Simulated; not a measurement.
# LiPS3: a trial structure relaxed, part 4 of 4

Aim: relax LiPS3 from this start, structure reported for this formula (C2/m, No. 12), and see where it ends.

DFT PBE, scalar-relativistic, plane waves, PAW. Earlier steps stand in the parts before.

**5. A run with other settings**

input.yaml reads:

```yaml
crystal:
  lattice:
    - [5.6538256843, -3.5888871584, -0.0177061388]
    - [5.6538256843, 3.5888871584, -0.0177061388]
    - [-3.9880393924, 0.0, 5.4823656265]
  atoms:
    - { symbol: Li, position: [0.2423557155, 0.7576442845, 0.0] }
    - { symbol: Li, position: [0.7576442845, 0.2423557155, 0.0] }
    - { symbol: P, position: [0.8491930595, 0.8491930595, 0.2735617307] }
    - { symbol: P, position: [0.1508069405, 0.1508069405, 0.7264382693] }
    - { symbol: S, position: [0.7813750045, 0.2186249955, 0.5] }
    - { symbol: S, position: [0.2186249955, 0.7813750045, 0.5] }
    - { symbol: S, position: [0.810552069, 0.810552069, 0.9431629069] }
    - { symbol: S, position: [0.189447931, 0.189447931, 0.0568370931] }
    - { symbol: S, position: [0.6772573905, 0.6772573905, 0.2859320988] }
    - { symbol: S, position: [0.3227426095, 0.3227426095, 0.7140679012] }
basis:
  ecutwfc: 420
kpoints:
  mp_grid: { grid: [6, 6, 6] }
hamiltonian:
  xc: pbe
scf:
  occupations: { method: gaussian, width: 0.02 }
output:
  forces: true
  eigenvalues: true
  stress: true
total_charge: 1
```

On the command line:

```sh
> dft run input.yaml --threads 1 --pin off --max-ram 2560MiB --backend cpu --events-out ev --progress --plain --runs-dir out
```

Standard output, shortened:

```text
Warning: RAYON_NUM_THREADS=1 ignored (pool sized by the plan → 1); use --threads N
[...]
Pseudopotentials: kind: paw
Pseudopotential: Li, paw, valence charge 3, recommended cutoff 420 eV (normal), Li.paw
Pseudopotential: P, paw, valence charge 5, recommended cutoff 420 eV (normal), P.paw
Pseudopotential: S, paw, valence charge 6, recommended cutoff 420 eV (normal), S.paw
Functional definition: PBE
[...]
Crystal: 10 atoms, lattice volume = 221.978 Å³
[...]
  atom   5  S     -0.00000000     0.04940861     0.00000000
  atom   6  S      0.00000000    -0.04940861     0.00000000
  atom   7  S     -0.09620002     0.00000000     0.01058907
  atom   8  S      0.09620002     0.00000000    -0.01058907
[...]
--- Stress (GPa, compression-positive) ---
        0.282877       0.000000      -0.021660
        0.000000       1.371662       0.000000
       -0.021663       0.000000       0.310429
  P = ⅓ Tr σ = 0.6550 GPa (6.550 kbar)
--- Band table (eV; the first three rows and the last of 68) ---
[...]
```

It took 30 s on 1 thread of Arm Neoverse V2, shared host; peak memory 0.8 GiB.

**6. Checking the result**

The program finished normally. Convergence says nothing about whether the input makes sense.

In the input, total_charge is 1. The net charge is not the one intended, so the run treats another number of electrons.

The way back: delete total_charge (the default then holds).

```csv
run,ending,energy change,pressure (GPa),gap (eV),force (eV/Å),cycles,time
step 4,converged,-,0.0,1.75,0.01,-,2.9 min
altered,converged,not comparable,0.7,0.00,0.33,9,30 s
```

A change of charge puts the total energy on another scale; the pressure goes from 0.0 to 0.7 GPa, the Fermi level moves into a band, so no gap parts filled from empty levels (it was 1.75 eV) and the largest force goes from 0.01 to 0.33 eV/Å. A charged periodic cell is neutralised by a uniform background, so its energy and pressure also depend on the cell's size.

**7. Results**

The summary covers parts 1 to 4. Changes of volume or cell count from the first structure of part 1.

Formation energies count from the elements, computed with the same settings in runs not shown here.

| quantity | value |
| --- | --- |
| cell (conventional) | a = 11.308 Å, b = 7.178 Å, c = 6.779 Å, α = 90.00°, β = 126.21°, γ = 90.00° |
| space group | C2/m (No. 12) |
| volume | 22.20 Å³/atom |
| gap on the mesh | 1.75 eV |
| formation energy from the elements | -0.578 eV/atom |

What this shows: The space group stayed C2/m, and from the first guess the volume went from 20.67 to 22.20 Å³/atom. With -0.58 eV/atom it lies under the elements, which doesn't yet make it stable against other compounds of them.
